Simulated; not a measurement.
# InAs: F on a As site, part 2 of 4

Aim: put F on a As site into a supercell of InAs (P6_3mc host), relax it, and see where its spin, its levels and any extra charge sit.

DFT PBE, scalar-relativistic, plane waves, PAW. The steps go on from the part before.

## 4. The neutral defect

The input, input.yaml:

```yaml
crystal:
  lattice:
    - [-6.4671, 3.733782, 7.088786]
    - [6.4671, -3.733782, 7.088786]
    - [6.4671, 11.201345, -7.088785]
  atoms:
    - { symbol: In, position: [0.4214238021, 0.0903129711, 0.0002602074], spin: 0.2 }
    - { symbol: In, position: [0.9212316522, 0.5888642076, 9.18583e-05] }
    - { symbol: In, position: [0.7543820326, 0.9142505353, 0.169641453] }
    - { symbol: In, position: [0.2446248635, 0.418280291, 0.1651008408] }
    - { symbol: In, position: [0.08437624, 0.7494702468, 0.3316132305] }
    - { symbol: In, position: [0.5860745892, 0.2468389742, 0.335564238] }
    - { symbol: In, position: [0.4191619854, 0.5811526285, 0.5010323364] }
    - { symbol: In, position: [0.9179788095, 0.0800394835, 0.4989486744] }
    - { symbol: In, position: [0.7529429628, 0.4180433508, 0.6686206839] }
    - { symbol: In, position: [0.2506645641, 0.9114286719, 0.6645891093] }
    - { symbol: In, position: [0.0796107194, 0.2530515078, 0.8348919412] }
    - { symbol: In, position: [0.584705722, 0.7448846216, 0.8303751068] }
    - { symbol: In, position: [0.8203330942, 0.1664994722, 0.0002185187], spin: 0.2 }
    - { symbol: In, position: [0.336330564, 0.6806976263, 7.009e-05] }
    - { symbol: In, position: [0.1680303815, 0.0077950882, 0.1659348566] }
    - { symbol: In, position: [0.6610978349, 0.4901092874, 0.1595649612], spin: 0.2 }
    - { symbol: In, position: [0.4951058634, 0.827541782, 0.3294211969] }
    - { symbol: In, position: [0.0033502532, 0.3359224155, 0.3364651592] }
    - { symbol: In, position: [0.8307801264, 0.6638846352, 0.4961911541] }
    - { symbol: In, position: [0.3347100643, 0.1679075785, 0.5040613881] }
    - { symbol: In, position: [0.1656739911, 0.4982178236, 0.670551029] }
    - { symbol: In, position: [0.6669960346, -0.0004300273, 0.663652787] }
    - { symbol: In, position: [0.5015180016, 0.331091661, 0.8404449666], spin: 0.2 }
    - { symbol: In, position: [0.0022515401, 0.842281702, 0.8343886014] }
    - { symbol: F, position: [0.6012917116, 0.2689150701, 0.0018464352], spin: 0.2 }
    - { symbol: As, position: [0.1061643428, 0.7773804232, 8.8801e-05] }
    - { symbol: As, position: [0.9355262573, 0.1067992509, 0.1677859245] }
    - { symbol: As, position: [0.4339103822, 0.5978743381, 0.1581394787] }
    - { symbol: As, position: [0.2705503255, 0.9400370175, 0.3325073446] }
    - { symbol: As, position: [0.7690516847, 0.4305892035, 0.3275758336] }
    - { symbol: As, position: [0.6036579562, 0.7681532455, 0.4981458996] }
    - { symbol: As, position: [0.105498363, 0.2699766347, 0.5019678373] }
    - { symbol: As, position: [0.9382337667, 0.6078337796, 0.667875666] }
    - { symbol: As, position: [0.4416391012, 0.1031678001, 0.6726366468] }
    - { symbol: As, position: [0.2756826842, 0.439824498, 0.8418966654] }
    - { symbol: As, position: [0.7678245197, 0.9393042363, 0.8324118127] }
    - { symbol: As, position: [0.0091881186, 0.3540072664, -3.29931e-05] }
    - { symbol: As, position: [0.5312546745, 0.8656446794, 2.52425e-05] }
    - { symbol: As, position: [0.3594134207, 0.1954277113, 0.1667128156] }
    - { symbol: As, position: [0.8507596868, 0.6800191465, 0.1638338881] }
    - { symbol: As, position: [0.6851884208, 0.0163447388, 0.3332624198] }
    - { symbol: As, position: [0.1888517611, 0.5226632539, 0.3345730999] }
    - { symbol: As, position: [0.0200831838, 0.851182995, 0.4984221704] }
    - { symbol: As, position: [0.5218423947, 0.3529015364, 0.5017948686] }
    - { symbol: As, position: [0.3519622556, 0.6831196326, 0.6666961414] }
    - { symbol: As, position: [0.8543537726, 0.1881726656, 0.6654831394] }
    - { symbol: As, position: [0.6870665734, 0.5165294124, 0.8363397438] }
    - { symbol: As, position: [0.1931780784, 0.0288951635, 0.8336048075] }
magnetization:
  spin_polarized: true
basis:
  ecutwfc: 420
  fft_grid_basis: typed
kpoints:
  mp_grid: { grid: [1, 1, 1] }
hamiltonian:
  xc: pbe
  pseudopotentials: { kind: paw }
scf:
  occupations: { method: gaussian, width: 0.05 }
output:
  forces: true
  stress: false
  eigenvalues: true
  bader: true
  write_density: true
  volumetric_format: npy
  populations: true
```

Command:

```
$ dft run input.yaml --threads 8 --pin off --max-ram 16384MiB --backend cpu --events-out ev --progress --plain --runs-dir out
```

Log:

```text
Warning: RAYON_NUM_THREADS=8 ignored (pool sized by the plan → 8); use --threads N
Engine: dft, aarch64-unknown-linux-gnu
Pseudopotentials: kind: paw
Pseudopotential: In, paw, valence charge 13, recommended cutoff 420 eV (normal), In.paw
Pseudopotential: F, paw, valence charge 7, recommended cutoff 420 eV (normal), F.paw
Pseudopotential: As, paw, valence charge 15, recommended cutoff 420 eV (normal), As.paw
Functional definition: PBE
  parameter kappa = 0.804
  parameter beta = 0.06672455060314922
  exchange = pbe_x(kappa = kappa, mu = beta*pi^2/3)
  correlation = pbe_c(beta = beta)
Crystal: 48 atoms, lattice volume = 1369.369 Å³
Basis set: ecut = 420 eV, 26801 PW (Γ), exchange–correlation on 144×144×200 points (8 copies of the dense FFT grid, shifted against one another)
Bands: 399, of which v1, the nominal top of the filled ones, is band 332 counted from 1 (331 counted from 0)
Symmetry: 1 space group operations
Space group: P1 (ITA 1), of the structure as read, at distance tolerance 1.1e-4 Å
Magnetic group: BNS 1.1 (UNI 1), of the structure as read, at distance tolerance 1.1e-4 Å
k-points: 1
Non-local potential: In, projectors of the file, l = 0: 2, l = 1: 2, l = 2: 2, l = 3: 2
Non-local potential: F, projectors of the file, l = 0: 2, l = 1: 2, l = 2: 1
Non-local potential: As, projectors of the file, l = 0: 2, l = 1: 2, l = 2: 3, l = 3: 1
PAW form: soft (Blöchl's): semilocal exchange-correlation on the pseudo side does not see the compensation charge
PAW one-centre angular grid: In, 590 points (default); XC on 64 Gauss nodes
PAW one-centre angular grid: F, 110 points (default); XC on 64 Gauss nodes
PAW one-centre angular grid: As, 590 points (default); XC on 64 Gauss nodes
Initial density: superposition of atomic densities (chi_scale 0.1, normalization cell, long waves kept (reshape's long-wave potential 0.97 eV rms))
Starting moments: Σ|m| = 1 μB on 5 of 48 sites
Initial wavefunctions: pseudopotential atomic-orbital guess
Functional: x = pbe(κ = 0.804, μ = 0.2195149727645171), c = pbe(β = 0.06672455060314922)
SCF iter   1: F=—  HF=-246923.104560 eV  |F-HF|=—  |Δ(HF+E_count)|=         —  Δρ=6.72e-2 (↑6.72e-2 ↓6.32e-2)  dr2=5.73e2  dr2_m=1.43e-1  M=0.073 μB ∫|m|=0.101 μB  β_m=0.30  ethr=3.10e-3  ⟨swp⟩=6.0  Hψ=3134  notcnv=0  defer=14
preconditioner: auto → Kerker (q_TF=auto, 2.418 Å⁻¹)  [metal: Δε(μ)=0.029 eV  Ē_g=13.462 eV  σ=0.050 eV  W_gap=0.31  n_scr=316 (ndim 8)  ℏωp=20.9 eV  f_vac=0.030  D(μ)=57.49/eV (n_scr^D=494)]
spin=Collinear: Kerker preconditioning applied to the charge; magnetization (m = ρ↑ − ρ↓) channel mixes plain (no charge-response kernel on spin).
SCF iter   2: F=—  HF=-246870.962388 eV  |F-HF|=—  |Δ(HF+E_count)|=    5.21e1  Δρ=2.05e-2 (↑1.96e-2 ↓2.05e-2)  dr2=5.56e1  dr2_m=6.13e-2  M=0.000 μB ∫|m|=0.086 μB  β_m=0.30  ethr=3.10e-3  ⟨swp⟩=4.0  Hψ=1971  notcnv=0  defer=122
preconditioner: auto → Resta (q_TF=auto, 2.418 Å⁻¹)  ε∞=3.4  [insulator: Δε(μ)=1.025 eV  Ē_g=13.472 eV  σ=0.050 eV  W_gap=1.00  n_scr=316 (ndim 8)  ℏωp=20.9 eV  f_vac=0.032  D(μ)=0.00/eV (n_scr^D=0)  ε∞_Penn≈3.4]
spin=Collinear: Resta preconditioning applied to the charge; magnetization (m = ρ↑ − ρ↓) channel mixes plain (no charge-response kernel on spin).
[... 5 lines left out ...]
spin-set hold released at iteration 6 (site moments contracting): the magnetisation degrees of freedom join the quasi-Newton model from the next iteration; the mixer history was flushed
[... 5 lines left out ...]
SCF iter  12: F=—  HF=-246857.923207 eV  |F-HF|=—  |Δ(HF+E_count)|=   5.39e-4  Δρ=6.01e-6 (↑6.01e-6 ↓4.94e-6)  dr2=3.07e-6  dr2_m=3.52e-8  M=0.000 μB ∫|m|=0.000 μB  β_m=0.76  ethr=3.89e-9  ⟨swp⟩=3.0  Hψ=1262  notcnv=0  defer=122
SCF iter  13: F=—  HF=-246857.923212 eV  |F-HF|=—  |Δ(HF+E_count)|=   5.13e-6  Δρ=3.60e-6 (↑3.05e-6 ↓3.60e-6)  dr2=6.21e-7  dr2_m=4.25e-9  M=0.000 μB ∫|m|=0.000 μB  β_m=0.74  ethr=4.62e-10  ⟨swp⟩=3.0  Hψ=1365  notcnv=0  defer=122
SCF iter  14: F=-246857.923212 eV  HF=-246857.923212 eV  |F-HF|=1.50e-8  |Δ(HF+E_count)|=   3.86e-7  Δρ=7.83e-7 (↑7.46e-7 ↓7.83e-7)  dr2=7.30e-8  dr2_m=5.66e-10  M=0.000 μB ∫|m|=0.000 μB  ethr=1.51e-11  ⟨swp⟩=13.5  Hψ=4784  notcnv=0
SCF 1 converged in 14 iterations: F = -246857.923212 eV  dr2 = 7.30e-8
WARN: the starting moments were not kept: the SCF closed with an absolute magnetisation of 2.0e-5 μB, where they sum to 1 μB in size (5 sites). That is at most 0.1 of that sum. Measured as dr2_m measures the in/out step, that magnetisation stands 2.6e-12 eV from none, at or under the dr2_threshold of 1.0e-7 eV: it is no larger than a step whose dr2_m would equal this threshold. The system may hold no moment; this SCF shows only that its start led to no more than that. To try another start: raise the starting moments (crystal.atoms[].spin, magnetization.per_species, magnetization.initial_magnetization, or on a non-collinear deck that types none of these the spinor_matrix: blocks that start its atoms; where the total moment is fixed, keep their sum and leave initial_magnetization as it is; typed ones take the place of any that the run laid by itself, positive ones on a crystal's lanthanoids without a Hubbard term where scf.initial_density.shell_occupations: [] is typed) or, if the notice of its spin-set hold's release reads "site moments contracting" or "site moments show no strong build", lengthen the hold (scf.mixing.spin_hold: { on: { confirm: 4 } }). Each may lead to a state that holds a moment. A second SCF, from the converged charge density, with the starting moments and any scf.initial_density.shell_occupations laid on it anew, would have followed, and was not run: the deck does not ask for one (magnetization.retry_lost_moments is false, the default). To let it run, set magnetization.retry_lost_moments: true and run the deck again, where that key's refused combinations let it; where memory then withholds it, that run's warning says so.
SCF converged after 14 iterations
Magnetization: 0.0000 μB (332.0000 up, 332.0000 down)
Absolute magnetization: 0.0000 μB (∫|ρ↑−ρ↓|, with the PAW one-centre terms)
Spin contamination: 0.0000 ħ² per cell (⟨S²⟩ above its minimum at these occupations)
Per-site moments (μB) at R_I (Å): [(2.5879811831104195e-7, 1.0436141095228824), (-8.021071051040559e-8, 1.0830538789015387), (-8.80115326715446e-8, 1.0893072535633515), (-8.904439580741833e-8, 1.0884165400425279), (-4.7841260448315496e-8, 1.0843611611397208), (-6.304002447398214e-8, 1.0832716035616923), (-1.717585997645969e-8, 1.084270401062793), (-1.8064804426853314e-8, 1.084244286723579), (-5.1063212832798036e-8, 1.0844030480687767), (-6.42080238161924e-8, 1.0832970114113851), (-8.748421355460849e-8, 1.0883254709753727), (-8.666134948226007e-8, 1.0892061904046144), (2.8770599415684345e-7, 1.0488822581974075), (-8.933576617903633e-8, 1.079848333181803), (-8.23252509646053e-8, 1.0905055683521945), (2.7845239969116467e-7, 1.0417263558795913), (-6.271665718827768e-8, 1.0915971530613975), (-6.939695564558794e-8, 1.0840922894859646), (-3.6380919655096443e-8, 1.0841339031255186), (-4.06434491894084e-8, 1.0840594668493817), (-6.171766563356864e-8, 1.0915843500015083), (-6.899882924015427e-8, 1.084084490778315), (2.784857675239695e-7, 1.058998898140678), (-8.195761360533061e-8, 1.0905160469841861), (1.769866148570147e-7, 1.0417263558795913), (-9.227562984277817e-8, 1.079848333181803), (2.5363386246231795e-7, 1.094043018022189), (2.256767941376243e-7, 1.0879678303551972), (2.4388575662696876e-7, 1.0915971530613975), (2.3553647936932367e-7, 1.0840922894859646), (-2.421687172606406e-8, 1.0841339031255186), (-2.860788729581932e-8, 1.0840594668493817), (2.5250142051304635e-7, 1.0915843500015083), (2.514488013354647e-7, 1.084084490778315), (2.2035118893478218e-7, 1.0873645016011761), (2.514622135156541e-7, 1.0942883316800964), (1.5412666111253206e-7, 1.0830538789015387), (2.3096668788529275e-7, 1.0835067917359185), (1.359073785528725e-7, 1.0880321553292938), (1.411975013079598e-7, 1.089075130391028), (-2.632626659363736e-8, 1.0832716035616923), (-4.34571388233733e-8, 1.0843611611397208), (9.225406469450134e-9, 1.084244286723579), (7.723625902143199e-9, 1.084270401062793), (-3.3302906345864126e-8, 1.0832970114113851), (-4.662578490255233e-8, 1.0844030480687767), (1.383423613364313e-7, 1.0890556426662161), (1.3893104392469278e-7, 1.0881538171612188)]
Free energy (F): -246857.923212 eV
Harris-Foulkes:  -246857.923212 eV  (|F-HF|=1.50e-8)
Internal energy: -246857.923212 eV  (E = F + TS)
E sigma→0 (E₀):  -246857.923212 eV
Fermi energy:    7.499221 eV
--- Per-component energies (eV) ---
  E_band       = -7574.747106
  E_kinetic    = 8405.263403
  E_local      = -78772.812023  (includes V_loc(G=0)·N_el)
  E_nonlocal   = -6538.027669
  E_hartree    = 37825.641253
  E_xc         = -7062.958529
  E_vxc        = -4300.251788  (∫ρ·V_xc dr)
  E_paw        = -142134.408139  (= ΣΔE_a)
  E_vpaw       = -2020.198256  (= ΣTr[D̂ρ^β])
  E_aug_tail   = 0.002847  (compensation charges beyond the density's cutoff)
  E_ewald      = -58580.624356
  E_smearing   = -0.000000  (= −TS)
  E_closure    = -0.000000  (closes the sum)
  Σ components = -246857.923212   (vs F -246857.923212, Δ=0.00e0)
--- Forces (eV/Å), atoms counted from 1 ---
  atom   1  In    -0.00026610     0.00445586     0.02075263
  atom   2  In    -0.00036768     0.00239038     0.01009191
  atom   3  In     0.00380478     0.01578378    -0.00192895
  atom   4  In    -0.00007122    -0.00982251    -0.00028344
  atom   5  In     0.00726150    -0.00552751     0.00287899
  atom   6  In    -0.00561161     0.00683303     0.00151331
  atom   7  In    -0.00059890     0.00238662    -0.00019154
  atom   8  In    -0.00257204     0.00056583     0.00193204
  atom   9  In     0.00660578    -0.00454105     0.00296123
  atom  10  In    -0.00742091     0.00157767    -0.00151192
  atom  11  In     0.00782753     0.00596096     0.00021099
  atom  12  In    -0.01480068    -0.00917872    -0.00379884
  atom  13  In    -0.00255557    -0.00229675    -0.01491504
  atom  14  In     0.00017878    -0.00250503     0.02592097
  atom  15  In     0.00378123    -0.00745816     0.00665894
  atom  16  In     0.01558267    -0.00007728    -0.00151568
  atom  17  In     0.00080212     0.00751774    -0.01617209
  atom  18  In     0.00232576    -0.00582116     0.01633946
  atom  19  In    -0.00427240    -0.00347842    -0.00238104
  atom  20  In    -0.00007222     0.00253455     0.00076293
  atom  21  In    -0.00370743    -0.00142831    -0.01615611
  atom  22  In     0.00650015     0.00016793     0.01738541
  atom  23  In     0.00010772    -0.01313922    -0.00513253
  atom  24  In     0.00345499     0.00175463     0.00840526
  atom  25  F     -0.00320641    -0.00326601    -0.03739808
  atom  26  As     0.00104459     0.00072203    -0.00701153
  atom  27  As    -0.00110892     0.00769902     0.00020641
  atom  28  As    -0.00685293     0.00341149    -0.00444377
  atom  29  As     0.00112387     0.00123034    -0.00155530
  atom  30  As    -0.00025939     0.00595872    -0.00292013
  atom  31  As    -0.00148586    -0.00312588    -0.00046668
  atom  32  As     0.00240569     0.00129938    -0.00048466
  atom  33  As     0.00059323    -0.00194414    -0.00013888
  atom  34  As     0.00044945     0.00373661    -0.00088916
  atom  35  As    -0.00159480     0.00290995    -0.00274765
  atom  36  As    -0.00140192    -0.00182702     0.00060947
  atom  37  As    -0.00380598     0.00389265     0.00163003
  atom  38  As     0.00818741    -0.00369529     0.00261540
  atom  39  As    -0.00618370    -0.00080775     0.00112433
  atom  40  As    -0.00077256    -0.00075966    -0.00033640
  atom  41  As    -0.00037874    -0.00612818     0.00085546
  atom  42  As    -0.00360901     0.00362041    -0.00032054
  atom  43  As    -0.00023196     0.00048231     0.00107366
  atom  44  As    -0.00055253    -0.00053295    -0.00116386
  atom  45  As     0.00481546     0.00275862     0.00097075
  atom  46  As    -0.00391718     0.00007659    -0.00115697
  atom  47  As     0.00237084    -0.00262223     0.00147159
  atom  48  As    -0.00153747     0.00026094    -0.00138454
  max |Σ_I F_I| component: 3.42e-5 eV/Å
--- Band table (eV) ---
[... 2 lines left out ...]
--- Löwdin populations: 48 sites ---
  site symbol       q [e]    m [muB]
     0     In     12.5816     0.0000
     1     In     12.7034    -0.0000
     2     In     12.7112    -0.0000
     3     In     12.7106    -0.0000
     4     In     12.7142    -0.0000
     5     In     12.7071    -0.0000
     6     In     12.7084    -0.0000
     7     In     12.7084    -0.0000
     8     In     12.7142    -0.0000
     9     In     12.7071    -0.0000
    10     In     12.7105    -0.0000
    11     In     12.7113    -0.0000
    12     In     12.6092     0.0000
    13     In     12.7109    -0.0000
    14     In     12.7186    -0.0000
    15     In     12.6034     0.0000
    16     In     12.7255    -0.0000
    17     In     12.7102    -0.0000
    18     In     12.7164    -0.0000
    19     In     12.7164    -0.0000
    20     In     12.7258    -0.0000
    21     In     12.7101    -0.0000
    22     In     12.6113     0.0000
    23     In     12.7185    -0.0000
    24      F      7.4674     0.0000
    25     As     15.2565    -0.0000
    26     As     15.2556     0.0000
    27     As     15.2557     0.0000
    28     As     15.2566     0.0000
    29     As     15.2579     0.0000
    30     As     15.2630    -0.0000
    31     As     15.2630    -0.0000
    32     As     15.2566     0.0000
    33     As     15.2571     0.0000
    34     As     15.2551     0.0000
    35     As     15.2553     0.0000
    36     As     15.2532     0.0000
    37     As     15.2578     0.0000
    38     As     15.2646     0.0000
    39     As     15.2586     0.0000
    40     As     15.2660     0.0000
    41     As     15.2672    -0.0000
    42     As     15.2646     0.0000
    43     As     15.2646     0.0000
    44     As     15.2660    -0.0000
    45     As     15.2671    -0.0000
    46     As     15.2580     0.0000
    47     As     15.2644     0.0000
  spilling = 0.001331 (of n_electrons = 664.000000)
--- Bader charges: 48 sites ---
  site symbol  charge [e]  shift [e]    m [muB]
     0     In      0.8238     0.0016     0.0000
     1     In      0.7472     0.0021     0.0000
     2     In      0.7409     0.0020     0.0000
     3     In      0.7425     0.0019     0.0000
     4     In      0.7365     0.0019     0.0000
     5     In      0.7477     0.0020     0.0000
     6     In      0.7465     0.0020     0.0000
     7     In      0.7465     0.0020     0.0000
     8     In      0.7365     0.0019     0.0000
     9     In      0.7477     0.0020     0.0000
    10     In      0.7426     0.0019     0.0000
    11     In      0.7408     0.0020     0.0000
    12     In      0.7939     0.0013     0.0000
    13     In      0.7331     0.0019     0.0000
    14     In      0.7218     0.0017     0.0000
    15     In      0.8022     0.0014     0.0000
    16     In      0.7208     0.0018     0.0000
    17     In      0.7412     0.0020     0.0000
    18     In      0.7278     0.0018     0.0000
    19     In      0.7276     0.0018     0.0000
    20     In      0.7205     0.0017     0.0000
    21     In      0.7412     0.0020     0.0000
    22     In      0.7897     0.0013     0.0000
    23     In      0.7218     0.0017     0.0000
    24      F     -0.8311     0.0002     0.0000
    25     As     -0.7444     0.0021     0.0000
    26     As     -0.7348     0.0018     0.0000
    27     As     -0.7325     0.0017     0.0000
    28     As     -0.7304     0.0017     0.0000
    29     As     -0.7401     0.0018     0.0000
    30     As     -0.7476     0.0020     0.0000
    31     As     -0.7475     0.0020     0.0000
    32     As     -0.7303     0.0017     0.0000
    33     As     -0.7392     0.0018     0.0000
    34     As     -0.7320     0.0017     0.0000
    35     As     -0.7341     0.0018     0.0000
    36     As     -0.7356     0.0018     0.0000
    37     As     -0.7497     0.0018     0.0000
    38     As     -0.7514     0.0018     0.0000
    39     As     -0.7397     0.0019     0.0000
    40     As     -0.7526     0.0020     0.0000
    41     As     -0.7593     0.0020     0.0000
    42     As     -0.7531     0.0020     0.0000
    43     As     -0.7531     0.0020     0.0000
    44     As     -0.7526     0.0020     0.0000
    45     As     -0.7593     0.0020     0.0000
    46     As     -0.7393     0.0019     0.0000
    47     As     -0.7510     0.0018     0.0000
  estimated error of the sums over rays = 5.0e-4 e
```

It took 86 s on 8 threads of Arm Neoverse V2, shared host; peak memory 3.1 GiB.

Density of the defect cell less that of the perfect one in a lattice plane of the grid's cell (edges 10.30 and 10.30 Å, at 0.000 of the third edge), which holds In and F and As.

Ten even steps from ' ' (-9.30 e/Å³) to '@' (7.67 e/Å³):
```
++++++++++++++++++++++++++++++++++++++++++++++++
++++++++++++++++++++++++**@@**++++++++++++++++++
++++++++++++++++++++++==  ****++++++++++++++++++
++++**##++++++++++++++++--==++++++++++++++++++++
++++::--++++++++**++++++++++++++++++++++++++++++
++++++++++++++++****++++++++++++++++++++++++++++
++++++++++++++==--==++++++++++++++++++++++++++++
++++++++++++++++==++++++++++++++++++++++++++++**
++++++++++++++++++++++++++++++++++++++++++====++
++++++++++++++++++++++++++++++++++++++++++++++++
++++++++++++++++++++++++++++++++++++++++++++++++
**==++++++++++++++++++++++++++++++++++++++++++++
@@  ==++++++++++++++++++++++++++++++++++++++++##
**==++++++++++++++++++++++++..  ++++++++++++++++
++++++++++++++++++++++++++++    ++++++++++++++++
++++++++++++++++++++++++++++++++++++++**++==++++
++++++++++++++++++++++++++++++++++++++**====++++
++++++++++++++++++++++**++++++++++++++++++++++++
++++++++++++++++++====++++++++++++++++++++++++++
++++++++++++++++++++++++++++++++++++++++++++++++
```
Columns run along the first of these edges and rows up along the second, over one cell in 24 and 20 even steps from the bottom left corner. Atoms in the plane (fractional): In at (0.42, 0.09), In at (0.92, 0.59), In at (0.82, 0.17), In at (0.34, 0.68), F at (0.60, 0.27), As at (0.11, 0.78), As at (0.01, 0.35), As at (0.53, 0.87).

(Continued in part 3 of 4.)
